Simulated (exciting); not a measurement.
# HfH2 (I4/mmm) in exciting: equation of state

How stiff is HfH2 in PBEsol, and what volume does it want? The cell is scaled to several volumes.

Program: exciting sodium. These are calculated values, not measurements. Logs are shortened: lines on timing, memory, paths and dates and some standing lists are left out, and cuts for length are marked.

## 1. The structure

Symmetry: I4/mmm, No. 139, tetragonal system. Conventional cell: a = 3.478 Å, b = 3.478 Å, c = 4.361 Å, α = 90.00°, β = 90.00°, γ = 90.00°. Around Hf (site symmetry 4/mmm) lie 8 H at 2.05 Å. H (site symmetry -4m2) is surrounded by 4 Hf at 2.05 Å and 2 H at 2.18 Å.

## 2. Equation of state, PBEsol, 8.26 Å³/atom (volume scaled by 0.94)

Contents of input.xml:

```xml
<input>
  <title>HfH2</title>
  <structure speciespath="./" tshift="false">
    <crystal scale="1">
      <basevect>-3.219148912692 3.219148912692 4.036431399710</basevect>
      <basevect>3.219148912692 -3.219148912692 4.036431399710</basevect>
      <basevect>3.219148912692 3.219148912692 -4.036431399710</basevect>
    </crystal>
    <species speciesfile="Hf.xml" rmt="2.3">
      <atom coord="0.000000000000 0.000000000000 0.000000000000"/>
    </species>
    <species speciesfile="H.xml" rmt="1.1">
      <atom coord="0.250000000000 0.750000000000 0.500000000000"/>
      <atom coord="0.750000000000 0.250000000000 0.500000000000"/>
    </species>
  </structure>
  <groundstate do="fromscratch" ngridk="11 11 11" rgkmax="5" gmaxvr="14" lmaxapw="10" lmaxmat="10" lmaxvr="8" xctype="GGA_PBE_SOL" stype="Fermi Dirac" swidth="0.00183747" nempty="16" ValenceRelativity="zora" epsengy="1e-05" epspot="1e-05" maxscl="60" outputlevel="normal"/>
</input>
```

Potentials or basis: all-electron LAPW+lo, shipped species files, valence relativity zora.

Launch:

```
$ OMP_NUM_THREADS=1 exciting_smp
```

INFO.OUT:

```text
================================================================================
EXCITING SODIUM started
[... 10 lines left out ...]

 Lattice vectors (cartesian) :
     -3.2191489127      3.2191489127      4.0364313997
      3.2191489127     -3.2191489127      4.0364313997
      3.2191489127      3.2191489127     -4.0364313997

 Reciprocal lattice vectors (cartesian) :
     -0.0000000000      0.9759078374      0.7783094378
      0.9759078374     -0.0000000000      0.7783094378
      0.9759078374      0.9759078374      0.0000000000

 Unit cell volume                           :     167.3168582356
 Brillouin zone volume                      :       1.4825177574

 Species :    1 (Hf)
     parameters loaded from                 :    Hf.xml
     name                                   :    hafnium
     nuclear charge                         :     -72.00000000
     electronic charge                      :      72.00000000
     atomic mass                            :  325367.36570000
     muffin-tin radius                      :       2.30000000
     # of radial points in muffin-tin       :     450

     atomic positions (lattice) :
       1 :   0.00000000  0.00000000  0.00000000

 Species :    2 (H)
     parameters loaded from                 :    H.xml
     name                                   :    hydrogen
     nuclear charge                         :      -1.00000000
     electronic charge                      :       1.00000000
     atomic mass                            :    1837.36222000
     muffin-tin radius                      :       1.10000000
     # of radial points in muffin-tin       :     200

     atomic positions (lattice) :
       1 :   0.25000000  0.75000000  0.50000000
       2 :   0.75000000  0.25000000  0.50000000

 Total number of atoms per unit cell        :       3

 Spin treatment                             :    spin-unpolarised

 Number of Bravais lattice symmetries       :      16
 Number of crystal symmetries               :      16

 k-point grid                               :      11   11   11
 Total number of k-points                   :     126
 k-point set is reduced with crystal symmetries

 R^MT_min * |G+k|_max (rgkmax)              :       5.00000000
 Species with R^MT_min                      :       2 (H)
 Maximum |G+k| for APW functions            :       4.54545455
 Maximum |G| for potential and density      :      14.00000000

 G-vector grid sizes                        :      30    30    30
 Total number of G-vectors                  :    7805

 Maximum angular momentum used for
     APW functions                          :      10
     computing H and O matrix elements      :      10
     potential and density                  :       8
     inner part of muffin-tin               :       2

 Total nuclear charge                       :     -74.00000000
 Total electronic charge                    :      74.00000000
 Total core charge                          :      46.00000000
 Total valence charge                       :      28.00000000

 Number of empty states                     :      16
 Total number of valence states             :      31

 Maximum Hamiltonian size                   :     310
 Maximum number of plane-waves              :     281
 Total number of local-orbitals             :      29

 Exchange-correlation type                  :      22
     PBEsol, Phys. Rev. Lett. 100, 136406 (2008)
     Generalised gradient approximation (GGA)

 Smearing scheme                            :    Fermi-Dirac
 Smearing width                             :       0.00183747

 Using multisecant Broyden potential mixing
[... 6 lines left out ...]
* Groundstate module started                                                   *
********************************************************************************
 Output level for this task is set to normal

++++++++++++++++++++++++++++++++++++++++++++++++++++++++++++++++++++++++++++++++
[... 5 lines left out ...]
+ SCF iteration number :    1                                                  +
++++++++++++++++++++++++++++++++++++++++++++++++++++++++++++++++++++++++++++++++
 Total energy                               :    -15078.00208255
 _______________________________________________________________
 Fermi energy                               :         0.41231280
 Kinetic energy                             :     16893.84745333
 Coulomb energy                             :    -31666.02403791
 Exchange energy                            :      -300.89316383
 Correlation energy                         :        -4.93233414

 DOS at Fermi energy (states/Ha/cell)       :        15.14999364

 Electron charges :
     core                                   :        46.00000000
     core leakage                           :         0.00001646
     valence                                :        28.00000000
     interstitial                           :         3.58782460
     charge in muffin-tin spheres :
                  atom     1    Hf          :        69.08821286
                  atom     2     H          :         0.66198127
                  atom     3     H          :         0.66198127
     total charge in muffin-tins            :        70.41217540
     total charge                           :        74.00000000

++++++++++++++++++++++++++++++++++++++++++++++++++++++++++++++++++++++++++++++++
+ SCF iteration number :    2                                                  +
++++++++++++++++++++++++++++++++++++++++++++++++++++++++++++++++++++++++++++++++
 Total energy                               :    -15091.50850176
 _______________________________________________________________
 Fermi energy                               :         0.41025208
 Kinetic energy                             :     16886.17710261
 Coulomb energy                             :    -31671.60164824
 Exchange energy                            :      -301.14701090
 Correlation energy                         :        -4.93694523

 DOS at Fermi energy (states/Ha/cell)       :        15.22340931

 Electron charges :
     core                                   :        46.00000000
     core leakage                           :         0.00001581
     valence                                :        28.00000000
     interstitial                           :         3.55220103
     charge in muffin-tin spheres :
                  atom     1    Hf          :        69.17986574
                  atom     2     H          :         0.63396662
                  atom     3     H          :         0.63396662
     total charge in muffin-tins            :        70.44779897
     total charge                           :        74.00000000

 RMS change in effective potential (target) :   50.8407      ( 0.100000E-04)
 Absolute change in total energy   (target) :   13.5064      ( 0.100000E-04)
 Charge distance                   (target) :  0.273058E-02  ( 0.100000E-04)

++++++++++++++++++++++++++++++++++++++++++++++++++++++++++++++++++++++++++++++++
+ SCF iteration number :    3                                                  +
++++++++++++++++++++++++++++++++++++++++++++++++++++++++++++++++++++++++++++++++
 Total energy                               :    -15094.33644708
 _______________________________________________________________
 Fermi energy                               :         0.41076037
 Kinetic energy                             :     16884.08170817
 Coulomb energy                             :    -31672.29039592
 Exchange energy                            :      -301.18898982
 Correlation energy                         :        -4.93876951

 DOS at Fermi energy (states/Ha/cell)       :        15.18485726

 Electron charges :
     core                                   :        46.00000000
     core leakage                           :         0.00001568
     valence                                :        28.00000000
     interstitial                           :         3.53965361
     charge in muffin-tin spheres :
                  atom     1    Hf          :        69.22727910
                  atom     2     H          :         0.61653364
                  atom     3     H          :         0.61653364
     total charge in muffin-tins            :        70.46034639
     total charge                           :        74.00000000
[... 511 lines left out ...]
 Electron charges :
     core                                   :        46.00000000
     core leakage                           :         0.00001569
     valence                                :        28.00000000
     interstitial                           :         3.53460789
     charge in muffin-tin spheres :
                  atom     1    Hf          :        69.28073451
                  atom     2     H          :         0.59232880
                  atom     3     H          :         0.59232880
     total charge in muffin-tins            :        70.46539211
     total charge                           :        74.00000000

 RMS change in effective potential (target) :  0.705630E-06  ( 0.100000E-04)
 Absolute change in total energy   (target) :  0.569893E-05  ( 0.100000E-04)
 Charge distance                   (target) :  0.115799E-08  ( 0.100000E-04)

++++++++++++++++++++++++++++++++++++++++++++++++++++++++++++++++++++++++++++++++
+ SCF iteration number :   22                                                  +
++++++++++++++++++++++++++++++++++++++++++++++++++++++++++++++++++++++++++++++++
 Total energy                               :    -15094.50003356
 _______________________________________________________________
 Fermi energy                               :         0.41755524
 Kinetic energy                             :     16883.43352531
 Coulomb energy                             :    -31671.81296096
 Exchange energy                            :      -301.17992281
 Correlation energy                         :        -4.94067510

 DOS at Fermi energy (states/Ha/cell)       :        15.26246590

 Electron charges :
     core                                   :        46.00000000
     core leakage                           :         0.00001569
     valence                                :        28.00000000
     interstitial                           :         3.53460787
     charge in muffin-tin spheres :
                  atom     1    Hf          :        69.28073453
                  atom     2     H          :         0.59232880
                  atom     3     H          :         0.59232880
     total charge in muffin-tins            :        70.46539213
     total charge                           :        74.00000000

 RMS change in effective potential (target) :  0.447963E-07  ( 0.100000E-04)
 Absolute change in total energy   (target) :  0.280775E-05  ( 0.100000E-04)
 Charge distance                   (target) :  0.638112E-09  ( 0.100000E-04)

++++++++++++++++++++++++++++++++++++++++++++++++++++++++++++++++++++++++++++++++
| Convergency criteria checked for the last 2 iterations                       +
| Convergence targets achieved. Performing final SCF iteration                 +
++++++++++++++++++++++++++++++++++++++++++++++++++++++++++++++++++++++++++++++++
 Total energy                               :    -15094.50003563
 _______________________________________________________________
 Fermi energy                               :         0.41755523
 Kinetic energy                             :     16883.43352423
 Coulomb energy                             :    -31671.81296190
 Exchange energy                            :      -301.17992285
 Correlation energy                         :        -4.94067510

 DOS at Fermi energy (states/Ha/cell)       :        15.26246393

 Electron charges :
     core                                   :        46.00000000
     core leakage                           :         0.00001569
     valence                                :        28.00000000
     interstitial                           :         3.53460787
     charge in muffin-tin spheres :
                  atom     1    Hf          :        69.28073453
                  atom     2     H          :         0.59232880
                  atom     3     H          :         0.59232880
     total charge in muffin-tins            :        70.46539213
     total charge                           :        74.00000000

++++++++++++++++++++++++++++++++++++++++++++++++++++++++++++++++++++++++++++++++
[... 7 lines left out ...]

--------------------------------------------------------------------------------
- CAUTION! Warnings have been written in file WARNING.OUT !                    -
--------------------------------------------------------------------------------
================================================================================
| EXCITING SODIUM stopped                                                      =
================================================================================
```

Wall time 11 min (1 thread of Intel Xeon at 2.50GHz (Skylake/Cascade Lake), shared host); peak memory 0.16 GiB.

Results:

```
Free energy                                       : -410742.2753 eV
Band gap on the k mesh                            : none (metal or under the smearing width)
All electrons inside the program's atomic spheres : Hf 69.28; H 0.59 (radii Hf 2.3, H 1.1 bohr)
```

Caveat: the log's total energy holds no entropy term; the free energy is that total less TS from the occupations; this treatment of relativity tilts energy against volume in heavier elements, by up to 2 % in the volume.

[end of part 1 of 2]
